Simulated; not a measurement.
# TaO3: tests of the settings, part 4 of 4

Aim, for TaO3: sweep the fraction of exact exchange in HSE06.

DFT PBE, scalar-relativistic, plane waves, PAW for the base; runs at other levels say so in their headings and inputs. The steps go on from the part before. Steps at another level of theory say so in their titles or inputs.

### Step 6. Fraction of exact exchange in HSE06 set to 0.5

Input file input.yaml:

```yaml
crystal:
  lattice:
    - [3.96034437, 0.0, 0.0]
    - [0.0, 3.96034437, 0.0]
    - [0.0, 0.0, 3.96034437]
  atoms:
    - { symbol: Ta, position: [0.5, 0.5, 0.5] }
    - { symbol: O, position: [0.0, 0.5, 0.5], spin: 0.35 }
    - { symbol: O, position: [0.5, 0.5, 0.0], spin: 0.35 }
    - { symbol: O, position: [0.5, 0.0, 0.5], spin: 0.35 }
basis:
  ecutwfc: 420
kpoints:
  mp_grid: { grid: [6, 6, 6] }
hamiltonian:
  xc: { preset: hse06, exx: 0.5 }
scf:
  occupations: { method: gaussian, width: 0.1 }
output:
  forces: true
  stress: true
  eigenvalues: true
  populations: true
magnetization:
  spin_polarized: true
```

Started as:

```
> dft run input.yaml --threads 1 --pin off --max-ram 2560MiB --backend cpu --events-out ev --progress --plain --runs-dir out
```

Standard output:

```text
Warning: output.stress: scf.convergence.dr2_threshold = 1e-7 eV (the SCF's general default) is looser than the 4e-10 eV advised for a printed stress (1e-10 eV for each atom of the cell: 4). What an SCF threshold leaves in a stress goes as its square root, and in the free energy as the threshold itself, and one threshold admits the most on a small cell: of the crystals measured, under no hybrid functional and no lock of the moments, on runs that ended without the residual-converged pass, on stresses that held no estimate of that error, the worst erred by over 100 MPa in a component at 1e-7 eV an atom and by under 5 at 1e-10. Set scf.convergence.dr2_threshold to 4e-10 eV or tighter. The threshold is an SCF's pass mark: one that does not reach it within its budget of iterations ends unconverged, or closes short of it on a stop that the run arms, and scf.convergence.dr2_threshold's page says what that costs each kind of run
Warning: output.stress: scf.exx.energy_threshold = 1e-6 eV is looser than the 4e-8 eV advised for a stress under a hybrid functional (1e-8 eV for each atom of the cell: 4). Every SCF of the exchange loop can meet its threshold on dr2 while the loop round them stops early: no threshold on dr2 bounds what that leaves in the stress. Set scf.exx.energy_threshold to 4e-8 eV or tighter. The threshold is the loop's pass mark: a loop that does not reach it within its budget of cycles ends unconverged, and scf.exx.energy_threshold's page has the law
Warning: RAYON_NUM_THREADS=1 ignored (pool sized by the plan → 1); use --threads N
Engine: dft, x86_64-unknown-linux-gnu
Pseudopotentials: kind: paw
Pseudopotential: Ta, paw, valence charge 13, recommended cutoff 420 eV (normal), Ta.paw
Pseudopotential: O, paw, valence charge 6, recommended cutoff 420 eV (normal), O.paw
Functional definition: unnamed
  parameter a_1 = 0.5
  parameter omega_1 = 0.20786987370883472/angstrom
  exchange = pbe_x + (-a_1)*pbe_x_sr(omega_1) + a_1*exact_x_sr(omega_1)
  correlation = pbe_c
Crystal: 4 atoms, lattice volume = 62.115 Å³
Basis set: ecut = 420 eV, 1213 PW (Γ), exchange–correlation on 54×54×54 points (8 copies of the dense FFT grid, shifted against one another)
Bands: 21, of which v1, the nominal top of the filled ones, is band 16 counted from 1 (15 counted from 0)
Symmetry: 48 space group operations
Space group: Pm-3m (ITA 221), of the structure as read, at distance tolerance 4.0e-5 Å
Magnetic group: BNS 221.92 (UNI 1594), of the structure as read, at distance tolerance 4.0e-5 Å
k-points: 20 of 216
Non-local potential: Ta, projectors of the file, l = 0: 3, l = 1: 2, l = 2: 2, l = 3: 1
Non-local potential: O, projectors of the file, l = 0: 2, l = 1: 2, l = 2: 1
PAW form: soft (Blöchl's): semilocal exchange-correlation on the pseudo side does not see the compensation charge
PAW frozen core: Ta, regenerated for the run's functional, and the local potential with it (the file was generated under x = pbe(κ = 0.804, μ = 0.2195149727645171), c = pbe(β = 0.06672455060314922))
PAW frozen core: O, regenerated for the run's functional, and the local potential with it (the file was generated under x = pbe(κ = 0.804, μ = 0.2195149727645171), c = pbe(β = 0.06672455060314922))
PAW one-centre angular grid: Ta, 590 points (default); XC on 64 Gauss nodes
PAW one-centre angular grid: O, 110 points (default); XC on 96 Gauss nodes
Initial density: superposition of atomic densities (chi_scale 0.1, normalization cell, long waves kept (reshape's long-wave potential 0.00 eV rms))
Starting moments: Σ|m| = 1.05 μB on 3 of 4 sites
Initial wavefunctions: pseudopotential atomic-orbital guess
Functional: x = pbe(κ = 0.804, μ = 0.2195149727645171), c = pbe(β = 0.06672455060314922), warm-up for x = pbe(κ = 0.804, μ = 0.2195149727645171) + 0.5 (exact − pbe) at short range (hse, ω = 0.20786987370883472 Å⁻¹), c = pbe(β = 0.06672455060314922)
iter 1 solved again at ethr=4.98e-3 eV; its pass at ethr=1.00e-1 eV (dr2=1.54e0 eV) is discarded
SCF iter   1: F=—  HF=-11636.473482 eV  |F-HF|=—  |Δ(HF+E_count)|=         —  Δρ=3.43e-2 (↑2.45e-2 ↓3.43e-2)  dr2=1.53e0  dr2_m=3.85e-2  M=0.734 μB ∫|m|=0.865 μB  β_m=0.30  ethr=4.98e-3  ⟨swp⟩=3.2  Hψ=4228  notcnv=0
preconditioner: auto → Kerker (q_TF=auto, 2.430 Å⁻¹)  [metal: Δε(μ)=0.037 eV  Ē_g=12.520 eV  σ=0.100 eV  W_gap=0.20  n_scr=18 (ndim 8)  ℏωp=22.6 eV  f_vac=0.131  D(μ)=2.94/eV (n_scr^D=26)]
spin=Collinear: Kerker preconditioning applied to the charge; magnetization (m = ρ↑ − ρ↓) channel mixes plain (no charge-response kernel on spin).
SCF iter   2: F=—  HF=-11636.287655 eV  |F-HF|=—  |Δ(HF+E_count)|=   1.86e-1  Δρ=2.41e-2 (↑1.71e-2 ↓2.41e-2)  dr2=7.23e-1  dr2_m=2.03e-2  M=0.711 μB ∫|m|=0.854 μB  β_m=0.30  ethr=4.94e-3  ⟨swp⟩=2.1  Hψ=1671  notcnv=0
SCF iter   3: F=—  HF=-11636.174567 eV  |F-HF|=—  |Δ(HF+E_count)|=   1.13e-1  Δρ=1.14e-2 (↑9.81e-3 ↓1.14e-2)  dr2=2.07e-1  dr2_m=1.17e-2  M=0.682 μB ∫|m|=0.832 μB  β_m=0.30  ethr=2.33e-3  ⟨swp⟩=3.8  Hψ=1856  notcnv=0  defer=11
SCF iter   4: F=—  HF=-11636.140811 eV  |F-HF|=—  |Δ(HF+E_count)|=   3.38e-2  Δρ=5.12e-3 (↑5.12e-3 ↓4.67e-3)  dr2=3.94e-2  dr2_m=6.11e-3  M=0.687 μB ∫|m|=0.829 μB  β_m=0.30  ethr=6.69e-4  ⟨swp⟩=3.5  Hψ=1750  notcnv=0  defer=12
SCF iter   5: F=—  HF=-11636.140422 eV  |F-HF|=—  |Δ(HF+E_count)|=   3.89e-4  Δρ=4.30e-3 (↑4.30e-3 ↓2.99e-3)  dr2=2.19e-2  dr2_m=3.30e-3  M=0.679 μB ∫|m|=0.824 μB  β_m=0.30  ethr=1.27e-4  ⟨swp⟩=2.3  Hψ=1538  notcnv=0  defer=5
SCF iter   6: F=—  HF=-11636.151951 eV  |F-HF|=—  |Δ(HF+E_count)|=   1.15e-2  Δρ=2.37e-3 (↑2.08e-3 ↓2.37e-3)  dr2=3.06e-3  dr2_m=1.83e-3  M=0.669 μB ∫|m|=0.814 μB  β_m=0.30  ethr=7.08e-5  ⟨swp⟩=3.0  Hψ=1768  notcnv=0  defer=2
SCF iter   7: F=—  HF=-11636.154398 eV  |F-HF|=—  |Δ(HF+E_count)|=   2.45e-3  Δρ=2.00e-3 (↑1.21e-3 ↓2.00e-3)  dr2=1.13e-3  dr2_m=1.01e-3  M=0.668 μB ∫|m|=0.811 μB  β_m=0.30  ethr=9.89e-6  ⟨swp⟩=2.6  Hψ=1521  notcnv=0  defer=2
SCF iter   8: F=—  HF=-11636.158948 eV  |F-HF|=—  |Δ(HF+E_count)|=   4.55e-3  Δρ=1.06e-3 (↑1.03e-3 ↓1.06e-3)  dr2=1.85e-4  dr2_m=5.54e-4  M=0.665 μB ∫|m|=0.808 μB  β_m=0.30  ethr=3.66e-6  ⟨swp⟩=3.4  Hψ=1826  notcnv=0  defer=2
SCF iter   9: F=—  HF=-11636.159253 eV  |F-HF|=—  |Δ(HF+E_count)|=   3.05e-4  Δρ=8.31e-4 (↑8.31e-4 ↓6.95e-4)  dr2=2.70e-5  dr2_m=3.17e-4  M=0.663 μB ∫|m|=0.806 μB  β_m=0.30  ethr=5.96e-7  ⟨swp⟩=3.2  Hψ=1673  notcnv=0  defer=2
[... 1 line left out ...]
spin-set hold released at iteration 9 (site moments contracting): the magnetisation degrees of freedom join the quasi-Newton model from the next iteration; the mixer history was flushed
[... 14 lines left out ...]
SCF 1 converged in 22 iterations: F = -11636.159823 eV  dr2 = 2.59e-10
Initial density: handed on by an earlier stage of this run
Starting moments: Σ|m| = 1.05 μB on 3 of 4 sites; this step starts from the density that it was given
Initial wavefunctions: those handed on with the density
Functional: x = pbe(κ = 0.804, μ = 0.2195149727645171) + 0.5 (exact − pbe) at short range (hse, ω = 0.20786987370883472 Å⁻¹), c = pbe(β = 0.06672455060314922)
Exchange kernel: α = 0.5000, screened, ω = 0.2079 Å⁻¹, Wigner–Seitz truncation, v(0) = 1046.7513 eV·Å³, q-mesh 6×6×6, nearest image of the exchange supercell L = 23.76 Å, pair-density grid 24×24×24, without the augmentation charges, whose exchange is taken in its separable form by FFT convolution over the k-point mesh (sized by the pseudopotential files, 27×27×27 at the most), smooth part of the exact exchange by density-matrix convolution
Frozen-core exchange: fock
[... 2 lines left out ...]
preconditioner: auto → none  [metal: Δε(μ)=0.027 eV  Ē_g=16.716 eV  σ=0.100 eV  W_gap=0.15  n_scr=18 (ndim 8)  ℏωp=22.6 eV  f_vac=0.217  D(μ)=1.56/eV (n_scr^D=6)]
[... 4 lines left out ...]
SCF 2 stopped early in 5 iterations: F = -11634.848480 eV  dr2 = 1.52e-4
hybrid outer 1: dexx = +4.035e-1 eV, tail = 2.12e-3 eV
Exchange kernel: α = 0.5000, screened, ω = 0.2079 Å⁻¹, Wigner–Seitz truncation, v(0) = 1046.7513 eV·Å³, q-mesh 6×6×6, nearest image of the exchange supercell L = 23.76 Å, pair-density grid 24×24×24, without the augmentation charges, whose exchange is taken in its separable form by FFT convolution over the k-point mesh (sized by the pseudopotential files, 27×27×27 at the most), smooth part of the exact exchange by density-matrix convolution
Frozen-core exchange: fock
[... 1 line left out ...]
preconditioner: auto → none  [metal: Δε(μ)=0.029 eV  Ē_g=16.569 eV  σ=0.100 eV  W_gap=0.16  n_scr=18 (ndim 8)  ℏωp=22.6 eV  f_vac=0.221  D(μ)=1.13/eV (n_scr^D=6)]
[... 1 line left out ...]
SCF iter   3: F=—  HF=-11634.848825 eV  |F-HF|=—  |Δ(HF+E_count)|=   2.69e-5  Δρ=1.09e-4 (↑1.07e-4 ↓1.09e-4)  dr2=2.05e-6  dr2_m=5.47e-6  M=1.000 μB ∫|m|=1.648 μB  β_m=0.68  ethr=2.08e-8  ⟨swp⟩=4.9  Hψ=2266  notcnv=0  defer=1
SCF iter   4: F=—  HF=-11634.848827 eV  |F-HF|=—  |Δ(HF+E_count)|=   1.94e-6  Δρ=6.05e-5 (↑6.05e-5 ↓3.46e-5)  dr2=1.11e-6  dr2_m=9.55e-7  M=1.000 μB ∫|m|=1.649 μB  β_m=0.68  ethr=6.09e-9  ⟨swp⟩=3.9  Hψ=2075  notcnv=0  defer=1
SCF iter   5: F=—  HF=-11634.848827 eV  |F-HF|=—  |Δ(HF+E_count)|=   1.71e-7  Δρ=2.11e-5 (↑1.95e-5 ↓2.11e-5)  dr2=1.12e-7  dr2_m=2.03e-7  M=1.000 μB ∫|m|=1.649 μB  β_m=0.72  ethr=3.17e-9  ⟨swp⟩=3.5  Hψ=1936  notcnv=0  defer=1
SCF iter   6: F=—  HF=-11634.848828 eV  |F-HF|=—  |Δ(HF+E_count)|=   2.21e-7  Δρ=1.05e-5 (↑8.89e-6 ↓1.05e-5)  dr2=2.60e-8  dr2_m=5.02e-8  M=1.000 μB ∫|m|=1.650 μB  β_m=0.86  ethr=1.82e-10  ⟨swp⟩=4.7  Hψ=2634  notcnv=0  defer=1
SCF iter   7: F=-11634.848828 eV  HF=-11634.848828 eV  |F-HF|=3.00e-9  |Δ(HF+E_count)|=   7.07e-8  Δρ=4.04e-6 (↑4.04e-6 ↓1.64e-6)  dr2=5.33e-9  dr2_m=4.28e-9  M=1.000 μB ∫|m|=1.650 μB  ethr=3.98e-11  ⟨swp⟩=5.0  Hψ=2616  notcnv=0  defer=1
SCF 3 converged in 7 iterations: F = -11634.848828 eV  dr2 = 5.33e-9
  Residual-converged pass: ⟨swp⟩=2.0  Hψ=1336  notcnv=0  max |occ|·‖R‖ = 2.4e-6 eV (tolerance 2.4e-6 eV)  dr2=5.33e-9  dr2_m=4.28e-9  dr2_onsite=1.03e-9  max |Δocc| = 1.6e-13
hybrid outer 2: dexx = +2.815e-4 eV, tail = 6.26e-6 eV, Δε = 2.66e-2 eV (about 1.66e-3 eV left of the loop's levels)
Exchange kernel: α = 0.5000, screened, ω = 0.2079 Å⁻¹, Wigner–Seitz truncation, v(0) = 1046.7513 eV·Å³, q-mesh 6×6×6, nearest image of the exchange supercell L = 23.76 Å, pair-density grid 24×24×24, without the augmentation charges, whose exchange is taken in its separable form by FFT convolution over the k-point mesh (sized by the pseudopotential files, 27×27×27 at the most), smooth part of the exact exchange by density-matrix convolution
Frozen-core exchange: fock
SCF iter   1: F=—  HF=-11634.848867 eV  |F-HF|=—  |Δ(HF+E_count)|=         —  Δρ=3.24e-5 (↑2.69e-5 ↓3.24e-5)  dr2=9.65e-8  dr2_m=4.92e-7  M=1.000 μB ∫|m|=1.651 μB  β_m=0.30  ethr=1.01e-7  ⟨swp⟩=3.6  Hψ=1978  notcnv=0
SCF iter   2: F=—  HF=-11634.848868 eV  |F-HF|=—  |Δ(HF+E_count)|=   5.72e-7  Δρ=3.31e-5 (↑2.69e-5 ↓3.31e-5)  dr2=3.39e-8  dr2_m=5.07e-7  M=1.000 μB ∫|m|=1.651 μB  β_m=0.65  ethr=4.47e-11  ⟨swp⟩=4.9  Hψ=2726  notcnv=0  defer=1
SCF iter   3: F=—  HF=-11634.848868 eV  |F-HF|=—  |Δ(HF+E_count)|=   2.79e-7  Δρ=1.42e-5 (↑1.42e-5 ↓1.14e-5)  dr2=6.95e-9  dr2_m=9.22e-8  M=1.000 μB ∫|m|=1.652 μB  β_m=0.82  ethr=4.27e-11  ⟨swp⟩=4.5  Hψ=2591  notcnv=0  defer=2
SCF iter   4: F=—  HF=-11634.848868 eV  |F-HF|=—  |Δ(HF+E_count)|=   3.88e-8  Δρ=4.71e-6 (↑1.83e-6 ↓4.71e-6)  dr2=2.44e-8  dr2_m=1.21e-9  M=1.000 μB ∫|m|=1.652 μB  β_m=0.67  ethr=1.78e-11  ⟨swp⟩=4.3  Hψ=2333  notcnv=0  defer=2
SCF iter   5: F=-11634.848868 eV  HF=-11634.848868 eV  |F-HF|=2.73e-11  |Δ(HF+E_count)|=   1.01e-8  Δρ=1.02e-6 (↑5.87e-7 ↓1.02e-6)  dr2=9.93e-11  dr2_m=3.49e-10  M=1.000 μB ∫|m|=1.652 μB  ethr=1.78e-11  ⟨swp⟩=3.6  Hψ=1985  notcnv=0  defer=3
SCF 4 converged in 5 iterations: F = -11634.848868 eV  dr2 = 9.93e-11
  Residual-converged pass: ⟨swp⟩=2.4  Hψ=1341  notcnv=0  max |occ|·‖R‖ = 2.3e-6 eV (tolerance 2.4e-6 eV)  dr2=1.01e-10  dr2_m=3.48e-10  dr2_onsite=6.14e-11  max |Δocc| = 7.5e-14
hybrid outer 3: dexx = +1.444e-6 eV, tail = 2.93e-8 eV, Δε = 2.81e-3 eV (about 2.11e-4 eV left of the loop's levels), ΔF = 2.10e-29 eV/Å (tail 1.67e-29)
this state was not tested for a lower state beside it, because the functional holds exact exchange (a hybrid, or Hartree-Fock), whose exchange loop this test does not read (fock_operator); the stability check (scf.self_checks: high) cannot read this state: a pseudopotential is PAW: the check reads norm-conserving sets alone
hybrid SCF converged: 3 outer / 17 inner (+22 warm-up), last move |dexx| = 1.44e-6 eV, tail = 2.93e-8 eV
Magnetization: 1.0000 μB (16.0000 up, 15.0000 down)
Absolute magnetization: 1.6519 μB (∫|ρ↑−ρ↓|, with the PAW one-centre terms)
Spin contamination: 0.0541 ħ² per cell (⟨S²⟩ above its minimum at these occupations)
Per-site moments (μB) at R_I (Å): [(-0.09764317696139639, 0.8168210263125001), (0.41295153598210127, 0.8168210263125001), (0.4129515359821016, 0.8168210263125001), (0.4129515359821013, 0.8168210263125001)]
Free energy (F): -11634.848868 eV
Frozen-core exchange: fock
Harris-Foulkes:  -11634.848868 eV  (|F-HF|=2.73e-11)
Internal energy: -11634.843198 eV  (E = F + TS)
E sigma→0 (E₀):  -11634.846033 eV
Entropy (-TS):   -0.005670 eV (-1.418 meV/atom)
Fermi energy:    3.102263 eV
--- Per-component energies (eV) ---
  E_band       = -476.400453
  E_kinetic    = 880.835828
  E_local      = -2553.715135  (includes V_loc(G=0)·N_el)
  E_nonlocal   = 155.227319
  E_hartree    = 931.785916
  E_xc         = -260.072636
  E_vxc        = -282.019325  (∫ρ·V_xc dr)
  E_exx        = -185.602403  (= α·E_x^exact, valence–valence)
  E_paw        = -8857.404287  (= ΣΔE_a)
  E_vpaw       = -169.103592  (= ΣTr[D̂ρ^β])
  E_aug_tail   = 0.007088  (compensation charges beyond the density's cutoff)
  E_ewald      = -1739.173883
  E_core_change = -6.731005  (= ΣΔE_core)
  E_smearing   = -0.005670  (= −TS)
  E_closure    = -0.000001  (closes the sum)
  Σ components = -11634.848868   (vs F -11634.848868, Δ=0.00e0)
--- Forces (eV/Å), atoms counted from 1 ---
  atom   1  Ta     0.00000000    -0.00000000     0.00000000
  atom   2  O      0.00000000    -0.00000000    -0.00000000
  atom   3  O     -0.00000000    -0.00000000     0.00000000
  atom   4  O     -0.00000000    -0.00000000    -0.00000000
  max |Σ_I F_I| component: 3.87e-29 eV/Å
--- Stress (GPa, compression-positive) ---
      -10.462367       0.000000       0.000000
       -0.000000     -10.462367      -0.000000
        0.000000       0.000000     -10.462367
  P = ⅓ Tr σ = -10.4624 GPa (-104.624 kbar)
--- Band table (eV; the first three rows and the last of 40) ---
  k-point 0 ↑: bands = ["-71.4109", "-35.0583", "-35.0583", "-35.0583", "-19.5217", "-18.8378", "-18.8378", "-1.4872", "-1.4872", "-1.4872", "-0.0304", "-0.0304", "-0.0304", "0.4558", "0.4558", "0.4558", "8.0397", "8.0397", "8.0397", "11.6602", "12.4232"]
  k-point 1 ↑: bands = ["-71.4107", "-35.0987", "-35.0557", "-35.0557", "-19.4124", "-18.8339", "-18.6244", "-2.0527", "-1.4792", "-1.4792", "-0.2987", "-0.2756", "-0.2756", "-0.0888", "0.3795", "0.3795", "8.0590", "8.6911", "8.6911", "12.0643", "12.4314"]
  k-point 2 ↑: bands = ["-71.4103", "-35.1780", "-35.0505", "-35.0505", "-19.3059", "-18.8261", "-18.0211", "-3.7223", "-1.4572", "-1.4572", "-0.9083", "-0.7883", "-0.7883", "-0.2028", "0.3392", "0.3392", "8.0981", "9.9837", "9.9837", "12.4471", "13.0694"]
  k-point 19 ↓: bands = ["-71.5674", "-35.4167", "-35.4167", "-35.4167", "-16.2598", "-16.2598", "-16.2598", "-4.3745", "-4.3745", "-4.3029", "-1.9921", "-1.9921", "-1.9921", "4.4791", "4.4791", "4.4791", "12.7388", "12.7388", "12.7388", "14.2363", "19.0292"]
--- Löwdin populations: 4 sites ---
  site symbol       q [e]    m [muB]
     0     Ta     10.9233    -0.3366
     1      O      6.6405     0.4551
     2      O      6.6405     0.4551
     3      O      6.6405     0.4551
  spilling = 0.005007 (of n_electrons = 31.000000)
```

It took 66 s on 1 thread of AMD EPYC 9R45 (Zen 5), shared host; peak memory 2.2 GiB.

Result: -2908.7115 eV/atom at zero smearing, pressure -10.46 GPa and no gap on the mesh. Site moments in spheres: Ta -0.10, O +0.41 (×3) μB; cell moment 1.00 μB. The log warns that the count of filled bands differs between k-points; that the state wasn't tested for a lower one.

### Step 7. What the fraction of exact exchange in HSE06 changes

The atoms stay where they are; pressure is positive in compression. Site moments are spin moments in atom-centred spheres that scale with the neighbour distance.

```
fraction of exact exchange in HSE06  gap on the mesh (eV)  pressure (GPa)       site moments (μB)  CPU time  time against the first
                               0.05                 metal            -1.6  Ta -0.05, O +0.34 (×3)      57 s                       1
                               0.25                 metal            -5.7  Ta -0.07, O +0.37 (×3)      61 s                     1.1
                               0.35                 metal            -7.7  Ta -0.09, O +0.39 (×3)      61 s                     1.1
                                0.5                 metal           -10.5  Ta -0.10, O +0.41 (×3)      66 s                     1.1
```

Times: CPU seconds on a shared machine, a rough guide.

### Step 8. Results

What follows sums up all 4 parts.

```
                                                   quantity                                              value
gap on the mesh (eV) by fraction of exact exchange in HSE06  0.05: metal; 0.25: metal; 0.35: metal; 0.5: metal
```

In words: No run finds a gap on its mesh. The magnetic state reached may not be the lowest one. Spin-orbit coupling is left out for Ta.
